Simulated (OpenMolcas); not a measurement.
# Ni²⁺ among point charges: CASSCF and CASPT2 levels and susceptibility

How does a field of 3 point charges split the states of Ni²⁺, and what χT follows?

Program: OpenMolcas 26.06. Level of theory: state-averaged CASSCF and CASPT2, spin-orbit coupling by RASSI with atomic mean-field integrals. These are calculated values, not measurements, unless marked.

## 1. Starting point

| Item | Value |
| --- | --- |
| Species | Ni²⁺ (nickel, Z = 28, 26 electrons) |
| Basis | ANO-RCC-VDZP [5s4p2d1f], 34 functions |
| Scalar Hamiltonian | DKH2, point nucleus |
| Inactive shells | 1s 2s 2p 3s 3p |
| Active space | 8 electrons in 5 orbitals (3d) |
| Some configurations of this space | 3d⁸ |
| Orbitals | optimised for each spin and parity, averaged over all roots |

The outer shells:

3d8
```
3d [↑↓][↑↓][↑↓][↑ ][↑ ]
```

The ion sits among 3 point charges of -2 e arranged as a planar triangle (D3h), 2.01 Å from the ion.

The work runs as a chain of OpenMolcas steps in one folder; each step below is one input file. Labels, J, g values, rates, χT and fits are worked out afterwards by a script from the matrices that RASSI stores.

## 2. Basis and integrals

a.inp reads:

```
&GATEWAY
Coord
1

Ni 0.0 0.0 0.0
Basis=ANO-RCC-VDZP
Group=NoSym
NoMove
AngMom=0.0 0.0 0.0
AMFI
XField
3 Angstrom 0
2.010000 0.000000 0.000000 -2.000000
-1.005000 1.740711 0.000000 -2.000000
-1.005000 -1.740711 0.000000 -2.000000
&SEWARD
```

Run with:

```
$ OMP_NUM_THREADS=1 MOLCAS_MEM=1689 MOLCAS_PROJECT=a pymolcas a.inp > a.log
```

What it wrote:

```text
Basis set label: NI.ANO-RCC...5S4P2D1F.

      Electronic valence basis set:
      ------------------
      Associated Effective Charge  28.000000 au
      Associated Actual Charge     28.000000 au
      Nuclear Model: Point charge

      Shell  nPrim  nBasis  Cartesian Spherical Contaminant
         s      21       5        X
         p      15       4        X
         d      10       2                 X
         f       6       1                 X
                  Relativistic Douglas-Kroll-Hess integrals:
                    - DKH order of Hamiltonian: 2
                    - DKH order of Properties : 0
                  Atomic mean-field integrals
```

## 3. Reference wave functions, triplets, 10 roots

a.inp reads:

```
&RASSCF
FileOrb=start.orb
Symmetry=1
Spin=3
nActEl=8 0 0
Inactive=9
Ras2=5
CIRoot=10 10 1
SDav=10
CIMx=300
Iter=120 100
PrWF=0.3
OrbListing=Nothing
MaxOrb=0
>>> COPY $Project.JobIph JOB001
```

Run with:

```
$ OMP_NUM_THREADS=1 MOLCAS_MEM=1689 MOLCAS_PROJECT=a pymolcas a.inp > a.log
```

start.orb holds the contracted functions of the basis, ordered by shell, or the orbitals of the step before.

What it wrote, shortened:

```text
[...]
      Number of active orbitals                  5
[...]
      Spin quantum number                      1.0
[...]
      Active orbitals                            5
[...]
      Number of CSFs                            10
      Number of root(s) required                10
[...]
      Convergence after 11 iterations
[...]
      Natural orbitals and occupation numbers for root  1
      sym 1:   1.500000   1.500000   2.000000   1.500000   1.500000
      Natural orbitals and occupation numbers for root  2
      sym 1:   1.500000   1.500000   2.000000   1.500000   1.500000
      Natural orbitals and occupation numbers for root  3
      sym 1:   1.395315   1.604685   2.000000   1.604685   1.395315
::    RASSCF root number  1 Total energy:  -1521.37024608
::    RASSCF root number  2 Total energy:  -1521.37022251
::    RASSCF root number  3 Total energy:  -1521.36174355
[...]
::    RASSCF root number  7 Total energy:  -1521.35654373
::    RASSCF root number  8 Total energy:  -1521.28939985
::    RASSCF root number  9 Total energy:  -1521.25086564
::    RASSCF root number 10 Total energy:  -1521.25086564
```

## 4. Reference wave functions, singlets, 15 roots

a.inp reads:

```
&RASSCF
FileOrb=start.orb
Symmetry=1
Spin=1
nActEl=8 0 0
Inactive=9
Ras2=5
CIRoot=15 15 1
SDav=15
CIMx=300
Iter=120 100
PrWF=0.3
OrbListing=Nothing
MaxOrb=0
>>> COPY $Project.JobIph JOB002
```

Run with:

```
$ OMP_NUM_THREADS=1 MOLCAS_MEM=1689 MOLCAS_PROJECT=a pymolcas a.inp > a.log
```

What it wrote, shortened:

```text
[...]
      Number of active orbitals                  5
[...]
      Spin quantum number                      0.0
[...]
      Active orbitals                            5
[...]
      Number of CSFs                            15
      Number of root(s) required                15
[...]
      Convergence after  8 iterations
[...]
      Natural orbitals and occupation numbers for root  1
      sym 1:   1.259663   1.847677   1.847677   1.785319   1.259663
      Natural orbitals and occupation numbers for root  2
      sym 1:   1.518139   1.518139   2.000000   1.481861   1.481861
      Natural orbitals and occupation numbers for root  3
      sym 1:   1.518139   1.481861   2.000000   1.518139   1.481861
::    RASSCF root number  1 Total energy:  -1521.30450588
::    RASSCF root number  2 Total energy:  -1521.29420808
::    RASSCF root number  3 Total energy:  -1521.29420808
[...]
::    RASSCF root number 12 Total energy:  -1521.21673383
::    RASSCF root number 13 Total energy:  -1521.21673383
::    RASSCF root number 14 Total energy:  -1521.21227080
::    RASSCF root number 15 Total energy:  -1521.07465795
```

## 5. State interaction with spin-orbit coupling

a.inp reads:

```
&RASSI
NrOfJobIphs=2 10 15
1 2 3 4 5 6 7 8 9 10
1 2 3 4 5 6 7 8 9 10 11 12 13 14 15
IphNames
JOB001
JOB002
EJob
SpinOrbit
DIPRint=1.0
SOCoupling=1000.0
Subsets=2
Property=9
'ANGMOM' 1 'ANGMOM' 2 'ANGMOM' 3 'MLTPL  1' 1 'MLTPL  1' 2 'MLTPL  1' 3
'AMFI' 1 'AMFI' 2 'AMFI' 3
SOProperty=3
'ANGMOM' 1 'ANGMOM' 2 'ANGMOM' 3
```

What it wrote:

```text
SPIN-FREE ENERGIES:
  (Shifted by EMIN (a.u.) =      -1521.3702460838)

 SF State       Relative EMIN(au)   Rel lowest level(eV)    D:o, cm**(-1)      L_eff

     1             0.0000000000        0.0000000000              0.0000         3.0
     2             0.0000235724        0.0006414382              5.1735         3.0
     3             0.0085025385        0.2313658593           1866.0915         2.7
     4             0.0112417687        0.3059041111           2467.2830         3.0
     5             0.0112417687        0.3059041111           2467.2830         3.0
     6             0.0137023488        0.3728599046           3007.3179         2.9
     7             0.0137023488        0.3728599046           3007.3179         2.9
    11             0.0657402051        1.7888821140          14428.3073         2.1
    12             0.0760380000        2.0690993873          16688.4120         2.1
    13             0.0760380000        2.0690993873          16688.4120         2.1
     8             0.0808462351        2.1999381288          17743.6976         1.5
    14             0.0814224909        2.2156188485          17870.1712         4.0
    15             0.0814224909        2.2156188485          17870.1712         4.0
    16             0.0906633342        2.4670750041          19898.3018         2.1
    17             0.0906633342        2.4670750041          19898.3018         2.1
    18             0.1140482525        3.1034110493          25030.6982         4.0
    19             0.1141688731        3.1066933031          25057.1713         4.0
     9             0.1193804408        3.2485072839          26200.9782         1.1
    10             0.1193804413        3.2485072975          26200.9783         1.1
    20             0.1397971863        3.8040752321          30681.9359         3.9
    21             0.1397971863        3.8040752321          30681.9359         3.9
    22             0.1535122534        4.1772812209          33692.0452         3.9
    23             0.1535122534        4.1772812209          33692.0452         3.9
    24             0.1579752862        4.2987265300          34671.5677         3.9
    25             0.2955881298        8.0433627701          64874.0958         0.1
     Dipole printing threshold changed to   1.00000000E+00

++ Dipole transition strengths (spin-free states):
   -----------------------------------------------
     for osc. strength at least  1.00000000E+00

  ( Max oscillator strength is only    1.9804040230475596E-005 )
--
Eigenvalues of complex Hamiltonian:
   -----------------------------------
  (Shifted by EMIN (a.u.) =      -1521.3702460838)

 SO State       Relative EMIN(au)   Rel lowest level(eV)    D:o, cm**(-1)     J-value

     1            -0.0048712039        0.0000000000              0.0000         1.6
     2            -0.0048712039        0.0000000000              0.0000         1.6
     3            -0.0008377476        0.1097559395            885.2414         2.2
     4            -0.0008162349        0.1103413278            889.9628         2.2
     5             0.0035610703        0.2294538718           1850.6703         2.3
     6             0.0035610702        0.2294538693           1850.6703         2.3
     7             0.0056324223        0.2858182303           2305.2795         3.7
     8             0.0062980380        0.3039305551           2451.3652         3.6
     9             0.0062980379        0.3039305527           2451.3652         3.6
    10             0.0087703128        0.3712045798           2993.9668         2.1
    11             0.0087722721        0.3712578963           2994.3969         2.1
    12             0.0088981783        0.3746839772           3022.0301         3.0
    13             0.0088981784        0.3746839817           3022.0301         3.0
    14             0.0121609220        0.4634677570           3738.1196         2.9
    15             0.0121609222        0.4634677619           3738.1196         2.9
    16             0.0152646799        0.5479253131           4419.3157         1.9
    17             0.0152646800        0.5479253152           4419.3157         1.9
    18             0.0153510313        0.5502750538           4438.2676         2.9
    19             0.0174552114        0.6075327108           4900.0818         2.1
    20             0.0177032461        0.6142820802           4954.5191         1.8
    21             0.0177032460        0.6142820777           4954.5191         1.8
    22             0.0658788058        1.9252058406          15527.8323         2.1
    23             0.0743130389        2.1547130157          17378.9325         1.9
    24             0.0743130389        2.1547130158          17378.9325         1.9
    25             0.0811185941        2.3399016086          18872.5792         2.0
    26             0.0815376389        2.3513043965          18964.5489         1.6
    27             0.0815376389        2.3513043965          18964.5489         1.6
    28             0.0828028138        2.3857315612          19242.2227         1.8
    29             0.0828028138        2.3857315612          19242.2227         1.8
    30             0.0902509233        2.5884049442          20876.8938         1.2
    31             0.0902509233        2.5884049443          20876.8938         1.2
    32             0.1141360891        3.2383534175          26119.0818         2.8
    33             0.1142566093        3.2416329379          26145.5329         2.8
    34             0.1183976386        3.3543160875          27054.3838         1.2
    35             0.1183976387        3.3543160876          27054.3838         1.2
    36             0.1195497307        3.3856661103          27307.2388         1.4
    37             0.1195497312        3.3856661238          27307.2389         1.4
    38             0.1209046913        3.4225364646          27604.6182         1.0
    39             0.1209532258        3.4238571569          27615.2703         1.1
    40             0.1399707495        3.9413503384          31789.1343         3.4
    41             0.1399707495        3.9413503384          31789.1343         3.4
Weights of the five most important spin-orbit-free states for each spin-orbit state.

 SO State  Total energy (au)           Spin-free states, spin, and weights
 -------------------------------------------------------------------------------------------------------
    1        -0.004871       1 1.0  0.5006    2 1.0  0.4980   14 0.0  0.0007   15 0.0  0.0007   17 0.0  0.0000
    2        -0.004871       1 1.0  0.5006    2 1.0  0.4980   15 0.0  0.0007   14 0.0  0.0007   16 0.0  0.0000
    3        -0.000838       1 1.0  0.9150    4 1.0  0.0423    5 1.0  0.0423   19 0.0  0.0004    3 1.0  0.0000
    4        -0.000816       2 1.0  0.9146    4 1.0  0.0425    5 1.0  0.0425   18 0.0  0.0004    3 1.0  0.0000
    5         0.003561       2 1.0  0.4194    1 1.0  0.4171    5 1.0  0.1397    7 1.0  0.0114    6 1.0  0.0114
    6         0.003561       2 1.0  0.4194    1 1.0  0.4171    4 1.0  0.1397    6 1.0  0.0114    7 1.0  0.0114
    7         0.005632       3 1.0  0.7939    6 1.0  0.1014    7 1.0  0.1014   11 0.0  0.0029   24 0.0  0.0002
    8         0.006298       3 1.0  0.6968    7 1.0  0.2599    5 1.0  0.0213    4 1.0  0.0213   12 0.0  0.0004
    9         0.006298       3 1.0  0.6968    6 1.0  0.2599    5 1.0  0.0213    4 1.0  0.0213   13 0.0  0.0004
   10         0.008770       4 1.0  0.4574    5 1.0  0.4574    1 1.0  0.0848   19 0.0  0.0004    7 1.0  0.0000
   11         0.008772       5 1.0  0.4572    4 1.0  0.4572    2 1.0  0.0852   18 0.0  0.0004    3 1.0  0.0000
   12         0.008898       5 1.0  0.3944    6 1.0  0.2339    7 1.0  0.2339    2 1.0  0.0680    1 1.0  0.0678
```

Time for these steps: 4.5 s (1 thread of Arm Neoverse V2, shared host).

Spin-free states, with their symmetry labels:

```tsv
state	degeneracy	E (cm-1)	free-ion L (%)
3A1	1	0	F (100)
3A2	1	5	F (100)
3A2	1	1866	F (83)
3E	2	2467	F (100)
3E	2	3007	F (95)
1A1	1	14428	D (95)
1E	2	16688	D (96)
3A2	1	17744	P (83)
1E	2	17870	G (100)
1E	2	19898	D (94)
1A1	1	25031	G (100)
1A2	1	25057	G (100)
3E	2	26201	P (95)
1E	2	30682	G (94)
1E	2	33692	G (96)
1A1	1	34672	G (97)
1A1	1	64874	S (98)
```

With spin-orbit coupling:

```
E (cm-1)  Degeneracy  Label  2S+1               g
     0.0           2      E     3  0.00 0.00 9.99
   885.2           1     A2     3                
   890.0           1     A1     3                
    1851           2      E     3  0.00 0.00 2.35
    2305           1     A1     3                
    2451           2      E     3  0.00 0.00 3.31
    2994           1     A2     3                
    2994           1     A1     3                
    3022           2      E     3  0.00 0.00 4.65
    3738           2      E     3  0.00 0.00 1.39
    4419           2      E     3  0.00 0.00 4.96
    4438           1     A2     3                
    4900           1     A1     3                
    4955           2      E     3  0.00 0.00 1.29
   15528           1     A1     1                
   17379           2      E     1  0.00 0.00 2.46
   18873           1     A1     3                
   18965           2      E     1  0.00 0.00 7.97
   19242           2      E     3  0.00 0.00 3.52
   20877           2      E     1  0.00 0.00 4.03
   26119           1     A1     1                
   26146           1     A2     1                
   27054           2      E     3  0.00 0.00 5.94
   27307           2      E     3  0.00 0.00 2.00
```

Labels of spin-orbit levels are those of the rotation subgroup (D3 for D3h). Principal g values are given for doublets only; a zero marks a field direction without first-order Zeeman splitting.

Powder χT (cm³ K/mol): 3.12 at 2 K, 3.12 at 5 K, 3.13 at 10 K, 3.14 at 20 K, 3.18 at 50 K, 3.24 at 100 K, 3.30 at 150 K, 3.36 at 200 K, 3.41 at 250 K, 3.45 at 300 K.

## 6. CASPT2: IPEA 0.25, imaginary shift 0.1 (closed shells correlated: 3s 3p)

a.inp reads:

```
>>> COPY JOB001 $Project.JobIph
&CASPT2
Multistate=10 1 2 3 4 5 6 7 8 9 10
NoMult
Frozen=5
IPEA=0.25
Imaginary=0.1
MaxIter=60
WThr=0.0 0.3 0.05
PrWF=0.5
NoMix
>>> COPY JOB002 $Project.JobIph
&CASPT2
Multistate=15 1 2 3 4 5 6 7 8 9 10 11 12 13 14 15
NoMult
Frozen=5
IPEA=0.25
Imaginary=0.1
MaxIter=60
WThr=0.0 0.3 0.05
PrWF=0.5
NoMix
```

What it wrote, shortened:

```text
[...]
      Active orbitals                            5
[...]
      E2 (Variational):          -0.4735176137
      Total energy:           -1521.8437636975
[...]
::    CASPT2 Root  1     Total energy:  -1521.84376370
::    CASPT2 Root  2     Total energy:  -1521.84374262
[...]
::    CASPT2 Root 12     Total energy:  -1521.69014501
::    CASPT2 Root 13     Total energy:  -1521.69014473
::    CASPT2 Root 14     Total energy:  -1521.68538861
::    CASPT2 Root 15     Total energy:  -1521.58586496
```

Time for this run: 1.8 s (1 thread of Arm Neoverse V2, shared host).

SS-CASPT2: lowest energy less the reference's lowest, -0.4735 hartree; reference weights 0.925 to 0.934.

States without spin-orbit coupling:

```tsv
state	degeneracy	E (cm-1)	free-ion L (%)
3A1	1	0	F (100)
3A2	1	5	F (100)
3A2	1	1360	F (83)
3E	2	3110	F (95)
3E	2	4241	F (100)
1A1	1	11445	D (95)
1E	2	13897	D (96)
3A2	1	15993	P (83)
1E	2	16348	G (100)
1E	2	18454	D (94)
1A1	1	23126	G (100)
1A2	1	23136	G (100)
3E	2	25386	P (95)
1E	2	29589	G (94)
1E	2	33715	G (96)
1A1	1	34759	G (97)
1A1	1	56602	S (98)
```

With spin-orbit coupling:

```tsv
E (cm-1)	Degeneracy	Label	2S+1	g
0	2	E	3	0.00 0.00 9.99
970	1	A2	3	
970	1	A1	3	
1890	1	A1	3	
1970	2	E	3	0.00 0.00 2.07
2100	2	E	3	0.00 0.00 3.69
3530	2	E	3	0.00 0.00 5.67
4190	2	E	3	0.00 0.00 2.07
4540	1	A2	3	
4680	1	A2	3	
4680	1	A1	3	
4870	1	A1	3	
5660	2	E	3	0.00 0.00 4.22
6200	2	E	3	0.00 0.00 0.23
12620	1	A1	1	
14800	2	E	1	0.00 0.00 2.20
17100	1	A1	3	
17330	2	E	3	0.00 0.00 3.78
17450	2	E	1	0.00 0.00 7.97
19460	2	E	1	0.00 0.00 4.02
24220	1	A1	1	
24230	1	A2	1	
26230	2	E	3	0.00 0.00 5.95
26490	2	E	3	0.00 0.00 2.00
```

Powder χT (cm³ K/mol): 3.12 at 2 K, 3.12 at 5 K, 3.13 at 10 K, 3.14 at 20 K, 3.17 at 50 K, 3.22 at 100 K, 3.26 at 150 K, 3.31 at 200 K, 3.35 at 250 K, 3.39 at 300 K.

## 7. The methods side by side

A. CASSCF
B. SS-CASPT2, IPEA 0.25, imaginary shift 0.1 (closed shells correlated: 3s 3p)

```tsv
method	ground state	first state of that spin (cm-1)	first gap with spin-orbit (cm-1)	χT at 300 K
A	3A1	3A2 5.174	885.2	3.45
B	3A1	3A2 4.627	970.4	3.39
```

## 8. What came out

```
                                            quantity                                                                        value
                                              method  SS-CASPT2, IPEA 0.25, imaginary shift 0.1 (closed shells correlated: 3s 3p)
                              spin-free ground state                                              3A1, 1-fold in its orbital part
first state of the same spin within the active space                                                             3A2 at 4.63 cm⁻¹
                                        lowest level                                               2-fold E, g = 0.00, 0.00, 9.99
                                          next level                                                                   970.4 cm⁻¹
                                         χT at 300 K                                                               3.39 cm³ K/mol
                           effective moment at 300 K                                                                      5.21 μB
```

Cost by method:

```tsv
method	time of its own steps	time with the reference
A. CASSCF	4.5 s	4.5 s
B. SS-CASPT2, IPEA 0.25, imaginary shift 0.1, +3s 3p	1.8 s	6.3 s
```

Times are of one thread on a shared host.

In words: The spin-free ground state (3A1) comes to 100 % from free-ion F terms and keeps the highest spin of the shell. χT at 300 K is 3.39, against 1.00 cm³ K/mol for the spin alone, so orbital moment adds to it. CASPT2 does not keep the components of a term degenerate, and the means are used. The field of point charges can differ much from that of real complexes. Point charges carry no covalency, so the field is a model and not that of real ligands.
